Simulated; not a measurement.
# MgO: relaxing cell and atoms, part 2 of 2

Aim: for MgO, 3 runs in a chain (relaxing cell and atoms).

DFT PBEsol, scalar-relativistic, plane waves, PAW. Earlier steps stand in the parts before.

## Step 3: Relaxing cell and atoms

It takes the final geometry of step 2: the cell is strained.

input.yaml reads:

```yaml
crystal:
  lattice:
    - [4.1844299396, 0.0, 0.0]
    - [0.0, 4.1844299396, 0.0]
    - [0.0, 0.0, 4.2316259269]
  atoms:
    - { symbol: Mg, position: [0.0, 0.0, 0.0] }
    - { symbol: Mg, position: [0.0, 0.5, 0.5] }
    - { symbol: Mg, position: [0.5, 0.0, 0.5] }
    - { symbol: Mg, position: [0.5, 0.5, 0.0] }
    - { symbol: O, position: [0.5, 0.0, 0.0] }
    - { symbol: O, position: [0.5, 0.5, 0.5] }
    - { symbol: O, position: [0.0, 0.0, 0.5] }
    - { symbol: O, position: [0.0, 0.5, 0.0] }
scf:
  occupations: { method: methfessel_paxton, width: 0.1 }
output:
  forces: true
  stress: true
  eigenvalues: true
kpoints:
  mp_grid: { grid: [8, 8, 8] }
hamiltonian:
  xc: pbesol
relax:
  f_tol: 0.01
  adjacent_minimum: "off"
  cell: { stress_tol: 0.05, fix: [a, b, angles] }
```

On the command line:

```
> dft run input.yaml --threads 4 --pin off --max-ram 14336MiB --backend cpu --events-out ev --progress --plain --runs-dir out
```

Standard output:

```text
Warning: RAYON_NUM_THREADS=4 ignored (pool sized by the plan → 4); use --threads N
Engine: dft, x86_64-unknown-linux-gnu
Pseudopotentials: kind: paw
Pseudopotential: Mg, paw, valence charge 10, recommended cutoff 420 eV (normal), Mg.paw
Pseudopotential: O, paw, valence charge 6, recommended cutoff 420 eV (normal), O.paw
Functional definition: PBEsol
  exchange = pbesol_x
  correlation = pbesol_c
Crystal: 8 atoms, lattice volume = 74.093 Å³
Basis set: ecut = 420 eV, 1399 PW (Γ), exchange–correlation on 60×60×60 points (8 copies of the dense FFT grid, shifted against one another)
Bands: 40, of which v1, the nominal top of the filled ones, is band 32 counted from 1 (31 counted from 0)
Symmetry: 64 space group operations
Space group: I4/mmm (ITA 139), of the structure as read, at distance tolerance 4.2e-5 Å
k-points: 75 of 512
Non-local potential: Mg, projectors of the file, l = 0: 3, l = 1: 2, l = 2: 1
Non-local potential: O, projectors of the file, l = 0: 2, l = 1: 2, l = 2: 1
PAW form: soft (Blöchl's): semilocal exchange-correlation on the pseudo side does not see the compensation charge
PAW frozen core: Mg, regenerated for the run's functional, and the local potential with it (the file was generated under x = pbe(κ = 0.804, μ = 0.2195149727645171), c = pbe(β = 0.06672455060314922))
PAW frozen core: O, regenerated for the run's functional, and the local potential with it (the file was generated under x = pbe(κ = 0.804, μ = 0.2195149727645171), c = pbe(β = 0.06672455060314922))
PAW one-centre angular grid: Mg, 110 points (default); XC on 64 Gauss nodes
PAW one-centre angular grid: O, 110 points (default); XC on 64 Gauss nodes
Initial density: superposition of atomic densities (neutral atoms: chi_scale 0, normalization atom), corrected by the library's trained network
Initial wavefunctions: pseudopotential atomic-orbital guess
Functional: x = pbesol(κ = 0.804, μ = 0.12345679012345678), c = pbesol(β = 0.046)
SCF iter   1: F=—  HF=-9903.518183 eV  |F-HF|=—  |Δ(HF+E_count)|=         —  Δρ=1.47e-2  dr2=1.28e-1  ethr=1.77e-3  ⟨swp⟩=6.0  Hψ=12243  notcnv=0  defer=2
preconditioner: auto → Resta (q_TF=auto, 2.663 Å⁻¹)  ε∞=3.4  [insulator: Δε(μ)=4.575 eV  Ē_g=15.767 eV  σ=0.100 eV  W_gap=1.00  n_scr=26 (ndim 8)  ℏωp=24.4 eV  f_vac=0.000  D(μ)=-0.00/eV (n_scr^D=0)  ε∞_Penn≈3.4]
SCF iter   2: F=—  HF=-9903.479242 eV  |F-HF|=—  |Δ(HF+E_count)|=   3.89e-2  S|Δr|=    0.00e0  Δρ=2.30e-3  dr2=1.45e-3  ethr=1.99e-4  ⟨swp⟩=2.0  Hψ=4803  notcnv=0  defer=228
SCF iter   3: F=—  HF=-9903.478894 eV  |F-HF|=—  |Δ(HF+E_count)|=   3.48e-4  S|Δr|=    0.00e0  Δρ=1.10e-3  dr2=4.79e-4  ethr=2.27e-6  ⟨swp⟩=2.6  Hψ=5138  notcnv=0  defer=228
SCF iter   4: F=—  HF=-9903.478887 eV  |F-HF|=—  |Δ(HF+E_count)|=   6.94e-6  S|Δr|=    0.00e0  Δρ=2.01e-4  dr2=2.20e-5  ethr=7.49e-7  ⟨swp⟩=2.0  Hψ=4072  notcnv=0  defer=228
SCF iter   5: F=—  HF=-9903.477719 eV  |F-HF|=—  |Δ(HF+E_count)|=   1.17e-3  S|Δr|=    0.00e0  Δρ=3.93e-5  dr2=4.92e-7  ethr=3.44e-8  ⟨swp⟩=2.0  Hψ=4870  notcnv=0  defer=228
SCF iter   6: F=—  HF=-9903.477719 eV  |F-HF|=—  |Δ(HF+E_count)|=   4.17e-7  S|Δr|=    0.00e0  Δρ=1.66e-5  dr2=1.24e-7  ethr=1.56e-10  ⟨swp⟩=8.4  Hψ=13015  notcnv=0
SCF iter   7: F=-9903.477719 eV  HF=-9903.477719 eV  |F-HF|=5.80e-9  |Δ(HF+E_count)|=   3.69e-8  S|Δr|=    0.00e0  Δρ=4.17e-6  dr2=7.04e-9  ethr=1.56e-10  ⟨swp⟩=4.0  Hψ=9109  notcnv=0
SCF 1 converged in 7 iterations: F = -9903.477719 eV  dr2 = 7.04e-9
relax step   1: F+E_penalty+E_count = -9903.47771918 eV  Δ(F+E_penalty+E_count) = +0.000e0 eV  max|allowed force component| = 3.526e-29 eV/Å  Δτ_max = 0.0000 Å  P = +1.651 GPa  Ω = 74.093 Å³  fix = [a, b, alpha, beta, gamma]  reactions: a +2.439, b +2.439 GPa  (7 SCF iters, dr2 threshold 1.00e-7 eV, accepted)
Crystal: 8 atoms, lattice volume = 74.099 Å³
Initial density: handed on by an earlier stage of this run
Initial wavefunctions: those handed on with the density
iter 1 solved again at ethr=1.65e-10 eV; its pass at ethr=3.10e-3 eV (dr2=1.05e-7 eV) is discarded
SCF iter   1: F=—  HF=-9903.478867 eV  |F-HF|=—  |Δ(HF+E_count)|=         —  Δρ=1.98e-5  dr2=1.02e-7  ethr=1.65e-10  ⟨swp⟩=2.0  Hψ=11970  notcnv=0
preconditioner: auto → Resta (q_TF=auto, 2.662 Å⁻¹)  ε∞=3.4  [insulator: Δε(μ)=4.700 eV  Ē_g=15.858 eV  σ=0.100 eV  W_gap=1.00  n_scr=26 (ndim 8)  ℏωp=24.4 eV  f_vac=0.000  D(μ)=-0.00/eV (n_scr^D=0)  ε∞_Penn≈3.4]
SCF iter   2: F=—  HF=-9903.477700 eV  |F-HF|=—  |Δ(HF+E_count)|=   1.17e-3  S|Δr|=    0.00e0  Δρ=7.55e-6  dr2=1.86e-8  ethr=1.60e-10  ⟨swp⟩=3.9  Hψ=7916  notcnv=0
SCF iter   3: F=-9903.477700 eV  HF=-9903.477700 eV  |F-HF|=4.51e-10  |Δ(HF+E_count)|=   1.46e-9  S|Δr|=    0.00e0  Δρ=4.57e-6  dr2=7.77e-9  ethr=2.13e-11  ⟨swp⟩=3.9  Hψ=9012  notcnv=0
SCF 2 converged in 3 iterations: F = -9903.477700 eV  dr2 = 7.77e-9
relax step   2: F+E_penalty+E_count = -9903.47769973 eV  Δ(F+E_penalty+E_count) = +1.946e-5 eV  max|allowed force component| = 1.395e-28 eV/Å  Δτ_max = 0.0000 Å  P = +1.639 GPa  Ω = 74.099 Å³  energy of the carried Pulay correction = -2.150e-5 eV  fix = [a, b, alpha, beta, gamma]  reactions: a +2.432, b +2.432 GPa  (3 SCF iters, dr2 threshold 1.36e-8 eV, accepted)
Crystal: 8 atoms, lattice volume = 74.112 Å³
Basis set: ecut = 420 eV, 1407 PW (Γ), exchange–correlation on 60×60×60 points (8 copies of the dense FFT grid, shifted against one another)
iter 1 solved again at ethr=5.09e-10 eV; its pass at ethr=3.10e-3 eV (dr2=3.26e-7 eV) is discarded
SCF iter   1: F=—  HF=-9903.478816 eV  |F-HF|=—  |Δ(HF+E_count)|=         —  Δρ=2.81e-5  dr2=3.79e-7  ethr=5.09e-10  ⟨swp⟩=2.1  Hψ=11979  notcnv=0
preconditioner: auto → Resta (q_TF=auto, 2.662 Å⁻¹)  ε∞=3.4  [insulator: Δε(μ)=4.698 eV  Ē_g=15.856 eV  σ=0.100 eV  W_gap=1.00  n_scr=26 (ndim 8)  ℏωp=24.4 eV  f_vac=0.000  D(μ)=-0.00/eV (n_scr^D=0)  ε∞_Penn≈3.4]
SCF iter   2: F=—  HF=-9903.477647 eV  |F-HF|=—  |Δ(HF+E_count)|=   1.17e-3  S|Δr|=    0.00e0  Δρ=1.55e-5  dr2=1.10e-7  ethr=5.09e-10  ⟨swp⟩=3.2  Hψ=6426  notcnv=0
SCF iter   3: F=—  HF=-9903.477647 eV  |F-HF|=—  |Δ(HF+E_count)|=   8.31e-9  S|Δr|=    0.00e0  Δρ=6.29e-6  dr2=2.27e-8  ethr=1.72e-10  ⟨swp⟩=2.9  Hψ=5703  notcnv=0
SCF iter   4: F=-9903.477647 eV  HF=-9903.477647 eV  |F-HF|=2.78e-10  |Δ(HF+E_count)|=  1.09e-10  S|Δr|=    0.00e0  Δρ=1.77e-6  dr2=7.84e-10  ethr=1.10e-11  ⟨swp⟩=4.0  Hψ=9149  notcnv=0
SCF 3 converged in 4 iterations: F = -9903.477647 eV  dr2 = 7.84e-10
relax step   3: F+E_penalty+E_count = -9903.47764745 eV  Δ(F+E_penalty+E_count) = +5.227e-5 eV  max|allowed force component| = 9.377e-30 eV/Å  Δτ_max = 0.0000 Å  P = +1.610 GPa  Ω = 74.112 Å³  energy of the carried Pulay correction = -7.591e-5 eV  fix = [a, b, alpha, beta, gamma]  reactions: a +2.415, b +2.415 GPa  (4 SCF iters, dr2 threshold 7.01e-9 eV, accepted)
Initial wavefunctions: pseudopotential atomic-orbital guess (no wavefunctions were taken with the density)
iter 1 solved again at ethr=2.72e-8 eV; its pass at ethr=3.10e-3 eV (dr2=1.74e-5 eV) is discarded
SCF iter   1: F=—  HF=-9903.478922 eV  |F-HF|=—  |Δ(HF+E_count)|=         —  Δρ=7.32e-5  dr2=1.16e-7  ethr=2.72e-8  ⟨swp⟩=3.1  Hψ=20117  notcnv=0
SCF iter   2: F=—  HF=-9903.477759 eV  |F-HF|=—  |Δ(HF+E_count)|=   1.16e-3  S|Δr|=    0.00e0  Δρ=3.67e-5  dr2=2.83e-8  ethr=1.82e-10  ⟨swp⟩=3.6  Hψ=7496  notcnv=0
SCF iter   3: F=—  HF=-9903.477760 eV  |F-HF|=—  |Δ(HF+E_count)|=   1.12e-6  S|Δr|=    0.00e0  Δρ=1.81e-5  dr2=6.41e-9  ethr=4.42e-11  ⟨swp⟩=2.5  Hψ=5192  notcnv=0
SCF iter   4: F=-9903.477760 eV  HF=-9903.477760 eV  |F-HF|=5.09e-11  |Δ(HF+E_count)|=   3.67e-7  S|Δr|=    0.00e0  Δρ=4.79e-7  dr2=3.94e-11  ethr=1.00e-12  ⟨swp⟩=4.1  Hψ=13748  notcnv=0
SCF 4 converged in 4 iterations: F = -9903.477760 eV  dr2 = 3.94e-11
relax step   4: F+E_penalty+E_count = -9903.47776048 eV  Δ(F+E_penalty+E_count) = -1.130e-4 eV  max|allowed force component| = 1.612e-29 eV/Å  Δτ_max = 0.0000 Å  P = +1.612 GPa  Ω = 74.112 Å³  fix = [a, b, alpha, beta, gamma]  reactions: a +2.416, b +2.416 GPa  stress off target by 3.76e-3 GPa on what of the cell is left free  SCF on the basis re-selected at this cell (its energy is not comparable with the rows above)  (4 SCF iters)
basis re-selected at this cell: Δ(F+E_penalty+E_count) = -1.130e-4 eV, ΔP = +0.002 GPa vs the last step (what re-selecting the basis moved, of the pressure what is left beyond the Pulay correction that the steps carried, after the strain that the cell walked since its last selection, with what the two solves' SCF thresholds leave and, on support functions, any second-order correction that the steps lacked; it is no measure of the basis error at this ecutwfc). This SCF's stress stands 3.76e-3 GPa from its target on what of the cell is left free (relax.cell.stress_tol is 5.00e-2 GPa) and its largest allowed force component is 1.61e-29 eV/Å (relax.f_tol is 1.00e-2 eV/Å): within both
SCF converged after 4 iterations
Stability not checked: this state was not tested for a lower state beside it, because cold or Methfessel-Paxton smearing, or corrected tetrahedra, fill the levels in a way that the test cannot read (fill_not_monotonic; see scf.lower_state_search)
Free energy (F): -9903.477760 eV
Harris-Foulkes:  -9903.477760 eV  (|F-HF|=5.09e-11)
Internal energy: -9903.477760 eV  (E = F + TS)
E sigma→0 (E₀):  -9903.477760 eV
Fermi energy:    10.480996 eV
Step filling:    the computed levels leave a gap of 4.6973 eV = 47.0 smearing widths at the electron count; against every level under it full and every level over it empty, smearing changes F+E_penalty+E_count by +3.02e-241 meV and its σ→0 estimate by -8.30e-239 meV
--- Per-component energies (eV) ---
  E_band       = -1161.530629
  E_kinetic    = 1020.938152
  E_local      = -6383.438258  (includes V_loc(G=0)·N_el)
  E_nonlocal   = 575.061072
  E_hartree    = 2203.364631
  E_xc         = -415.992018
  E_vxc        = -536.031936  (∫ρ·V_xc dr)
  E_paw        = -1732.279020  (= ΣΔE_a)
  E_vpaw       = -244.798675  (= ΣTr[D̂ρ^β])
  E_aug_tail   = 0.010079  (compensation charges beyond the density's cutoff)
  E_ewald      = -5171.519000
  E_core_change = 0.376601  (= ΣΔE_core)
  E_smearing   = 0.000000  (= −TS)
  E_closure    = -0.000000  (closes the sum)
  Σ components = -9903.477760   (vs F -9903.477760, Δ=0.00e0)
--- Forces (eV/Å), atoms counted from 1 ---
  atom   1  Mg    -0.00000000    -0.00000000     0.00000000
  atom   2  Mg     0.00000000     0.00000000     0.00000000
  atom   3  Mg    -0.00000000    -0.00000000     0.00000000
  atom   4  Mg     0.00000000     0.00000000     0.00000000
  atom   5  O      0.00000000    -0.00000000    -0.00000000
  atom   6  O      0.00000000    -0.00000000     0.00000000
  atom   7  O     -0.00000000     0.00000000     0.00000000
  atom   8  O     -0.00000000    -0.00000000    -0.00000000
  max |Σ_I F_I| component: 1.62e-29 eV/Å
--- Stress (GPa, compression-positive) ---
        2.416279      -0.000000       0.000000
       -0.000000       2.416279       0.000000
        0.000000       0.000000       0.003758
  P = ⅓ Tr σ = 1.6121 GPa (16.121 kbar)
--- Band table (eV; the first three rows and the last of 75) ---
  k-point 0: bands = ["-63.7081", "-63.6960", "-63.6955", "-63.6955", "-30.7034", "-30.6984", "-30.6984", "-30.6558", "-30.6558", "-30.6523", "-30.6523", "-30.6493", "-30.6493", "-30.6257", "-30.6197", "-30.6197", "-9.1209", "-7.5459", "-7.5132", "-7.5132", "3.9413", "3.9845", "3.9845", "6.6966", "6.6966", "6.7669", "6.7669", "6.7811", "6.7811", "8.1084", "8.1084", "8.1324", "12.8296", "17.0436", "17.0436", "17.1622", "18.0720", "18.0720", "18.0908", "21.0718"]
  k-point 1: bands = ["-63.7076", "-63.6964", "-63.6955", "-63.6955", "-30.7008", "-30.6966", "-30.6966", "-30.6561", "-30.6561", "-30.6540", "-30.6540", "-30.6482", "-30.6482", "-30.6290", "-30.6208", "-30.6208", "-9.0628", "-7.6073", "-7.5041", "-7.5041", "4.0351", "4.0592", "4.0592", "6.5444", "6.5444", "6.7031", "6.7031", "6.8235", "6.8235", "7.8126", "8.0477", "8.0477", "13.1896", "17.2893", "17.2920", "17.2920", "18.0595", "18.3088", "18.3088", "21.0944"]
  k-point 2: bands = ["-63.7063", "-63.6977", "-63.6955", "-63.6955", "-30.6932", "-30.6916", "-30.6916", "-30.6590", "-30.6590", "-30.6568", "-30.6568", "-30.6450", "-30.6450", "-30.6382", "-30.6240", "-30.6240", "-8.8966", "-7.7818", "-7.4819", "-7.4819", "4.2801", "4.2801", "4.3178", "6.1476", "6.1476", "6.5531", "6.5531", "6.9471", "6.9471", "7.0760", "7.8799", "7.8799", "14.0501", "17.6700", "17.8018", "17.9504", "17.9504", "18.9536", "18.9536", "20.8538"]
  k-point 74: bands = ["-63.6987", "-63.6987", "-63.6987", "-63.6987", "-30.7143", "-30.7143", "-30.7143", "-30.7143", "-30.6338", "-30.6338", "-30.6338", "-30.6338", "-30.6281", "-30.6281", "-30.6281", "-30.6281", "-7.7484", "-7.7484", "-7.7484", "-7.7484", "3.4087", "3.4087", "3.4087", "3.4087", "7.4364", "7.4364", "7.4364", "7.4364", "7.4617", "7.4617", "7.4617", "7.4617", "15.9184", "15.9184", "15.9184", "15.9184", "20.7066", "20.7066", "20.7066", "20.7066"]
--- Relaxed structure (3 steps of the walk, 3 accepted, 1 SCFs on fresh bases) ---
  F+E_penalty+E_count = -9903.47776048 eV   max|allowed force component| = 1.612e-29 eV/Å   (the final SCF, on the basis selected at the relaxed cell)
  cell:  # Å, volume = 74.1117 Å³
    - [4.1844299396, 1.1325325313127966e-127, 9.280755898243582e-129]
    - [1.1325325313127966e-127, 4.1844299396, -5.170413992351044e-129]
    - [9.385433104895479e-129, -5.2287308471296106e-129, 4.232665975294935]
  atoms:
    - { symbol: Mg, position: [3.1548747584178616e-40, -2.401664134662826e-48, -7.11831782938475e-49] }
    - { symbol: Mg, position: [-3.566380373267258e-41, 0.5, 0.5] }
    - { symbol: Mg, position: [0.5, -2.5130604711216547e-47, 0.5] }
    - { symbol: Mg, position: [0.5, 0.5, 5.81718786234548e-49] }
    - { symbol: O, position: [0.5, 1.460416190822629e-47, -6.505649835196357e-50] }
    - { symbol: O, position: [0.5, 0.5, 0.5] }
    - { symbol: O, position: [-1.0150466391087441e-40, 4.793108421944108e-48, 0.5] }
    - { symbol: O, position: [-3.566379850011072e-41, 0.5, -6.505649835196357e-50] }
```

Wall time 4.8 s (4 threads of Intel Xeon 6975P-C (Granite Rapids), shared host); peak memory 0.55 GiB.

Step by step:

| step | E - E(step 1) (eV/cell) | largest force component (eV/Å) | pressure (GPa) | volume (Å³) |
| --- | --- | --- | --- | --- |
| 1 | 0.0000 | 0.0000 | 1.65 | 74.09 |
| 2 | 0.0000 | 0.0000 | 1.64 | 74.10 |
| 3 | 0.0001 | 0.0000 | 1.61 | 74.11 |
| 4 | 0.0000 | 0.0000 | 1.61 | 74.11 |

Step 1 is the start. Step 4 repeats the geometry before it on a plane-wave basis chosen anew for that cell, so its energy need not be comparable with the rows above.

|  | before | after | change |
| --- | --- | --- | --- |
| a (Å) | 4.184 | 4.184 | 0.0 % |
| b (Å) | 4.184 | 4.184 | 0.0 % |
| c (Å) | 4.232 | 4.233 | 0.0 % |
| volume (Å³/atom) | 9.26 | 9.26 | 0.0 % |
| shortest distance (Å) | 2.092 | 2.092 | 0.0 % |
| space group (0.01 Å) | I4/mmm | I4/mmm | same |

Forces and stress were held to the start's 64 operations: a distortion of lower symmetry was not tested.

## Step 4: Relaxing cell and atoms

It takes the final geometry of step 2: the cell is strained.

Edit input.yaml of step 3 so:

```diff
@@ -2,5 +2,5 @@
   lattice:
-    - [4.1844299396, 0.0, 0.0]
-    - [0.0, 4.1844299396, 0.0]
-    - [0.0, 0.0, 4.2316259269]
+    - [4.2307831414, 0.0, 0.0]
+    - [0.0, 4.2307831414, 0.0]
+    - [0.0, 0.0, 4.2038140058]
   atoms:
```

On the command line:

```
> dft run input.yaml --threads 4 --pin off --max-ram 14336MiB --backend cpu --events-out ev --progress --plain --runs-dir out
```

Standard output, cut to the lines that bear on the results:

```text
Warning: RAYON_NUM_THREADS=4 ignored (pool sized by the plan → 4); use --threads N
[...]
[... 4 set-up lines as earlier in the session ...]
[...]
Crystal: 8 atoms, lattice volume = 75.246 Å³
Basis set: ecut = 420 eV, 1419 PW (Γ), exchange–correlation on 60×60×60 points (8 copies of the dense FFT grid, shifted against one another)
Bands: 40, of which v1, the nominal top of the filled ones, is band 32 counted from 1 (31 counted from 0)
[... 2 set-up lines as earlier in the session ...]
k-points: 75 of 512
[...]
SCF iter   1: F=—  HF=-9903.522975 eV  |F-HF|=—  |Δ(HF+E_count)|=         —  Δρ=1.45e-2  dr2=1.26e-1  ethr=1.77e-3  ⟨swp⟩=5.9  Hψ=12222  notcnv=0  defer=1
[...]
--- Stress (GPa, compression-positive) ---
       -1.255765       0.000000       0.000000
        0.000000      -1.255765       0.000000
        0.000000       0.000000       0.016628
  P = ⅓ Tr σ = -0.8316 GPa (-8.316 kbar)
--- Band table (eV; the first three rows and the last of 75) ---
[...]
--- Relaxed structure (1 steps of the walk, 1 accepted, 1 SCFs on fresh bases) ---
  F+E_penalty+E_count = -9903.48325586 eV   max|allowed force component| = 6.703e-29 eV/Å   (the final SCF, on the basis selected at the relaxed cell)
  cell:  # Å, volume = 75.2463 Å³
    - [4.2307831414, 0.0, 0.0]
    - [0.0, 4.2307831414, 0.0]
    - [0.0, 0.0, 4.2038140058]
  atoms:
    - { symbol: Mg, position: [0.0, 0.0, 0.0] }
    - { symbol: Mg, position: [0.0, 0.5, 0.5000000000000001] }
    - { symbol: Mg, position: [0.5, 0.0, 0.5000000000000001] }
    - { symbol: Mg, position: [0.5, 0.5, 0.0] }
    - { symbol: O, position: [0.5, 0.0, 0.0] }
    - { symbol: O, position: [0.5, 0.5, 0.5000000000000001] }
    - { symbol: O, position: [0.0, 0.0, 0.5000000000000001] }
    - { symbol: O, position: [0.0, 0.5, 0.0] }
```

Wall time 3.4 s (4 threads of Intel Xeon 6975P-C (Granite Rapids), shared host); peak memory 0.51 GiB.

Step by step:

| step | energy from step 1 (eV/cell) | largest force component (eV/Å) | pressure (GPa) | volume (Å³) |
| --- | --- | --- | --- | --- |
| 1 | 0.0000 | 0.0000 | -0.83 | 75.25 |
| 2 | 0.0000 | 0.0000 | -0.83 | 75.25 |

Step 1 is the start. Step 2 repeats the geometry before it on a plane-wave basis chosen anew for that cell, so its energy need not be comparable with the rows above.

|  | before | after | change |
| --- | --- | --- | --- |
| a (Å) | 4.231 | 4.231 | 0.0 % |
| b (Å) | 4.231 | 4.231 | 0.0 % |
| c (Å) | 4.204 | 4.204 | 0.0 % |
| volume (Å³/atom) | 9.41 | 9.41 | 0.0 % |
| shortest distance (Å) | 2.102 | 2.102 | 0.0 % |
| space group (0.01 Å) | I4/mmm | I4/mmm | same |

The run keeps the 64 symmetry operations of the start, so it could not have lowered the symmetry.

## Step 5: The runs side by side

The summary covers parts 1 to 2.

```
step  volume (Å³/atom)  pressure (GPa)  energy above the lowest (meV/atom)  gap on the mesh (eV)   time
   2              9.35             0.0                                 0.0                  4.62  3.2 s
   3              9.26             1.6                                 1.0                  4.70  4.8 s
   4              9.41            -0.8                                 0.3                  4.56  3.4 s
```

| quantity | value |
| --- | --- |
| relaxed cell, step 2 | a = 4.214 Å, b = 4.214 Å, c = 4.214 Å, α = 90.00°, β = 90.00°, γ = 90.00° |

What this shows: Against the measured lattice constant a of MgO, 4.21322 Å (powder; “Study on Pyrolysis Characteristics of Phosphate Tailings under H2O Atmosphere”, 2024, pmc:11084758), the calculated 4.214 Å is off by 0.0 %. 4 values of this kind are on record (4.2118 to 4.21322 Å); this one was drawn at random among those near their median, those with a stated uncertainty first. That is the cell relaxed with PBEsol, without thermal expansion or zero-point motion.

These are semilocal Kohn-Sham gaps, which aren't the measured quantity. Such gaps usually fall short of the measured ones.
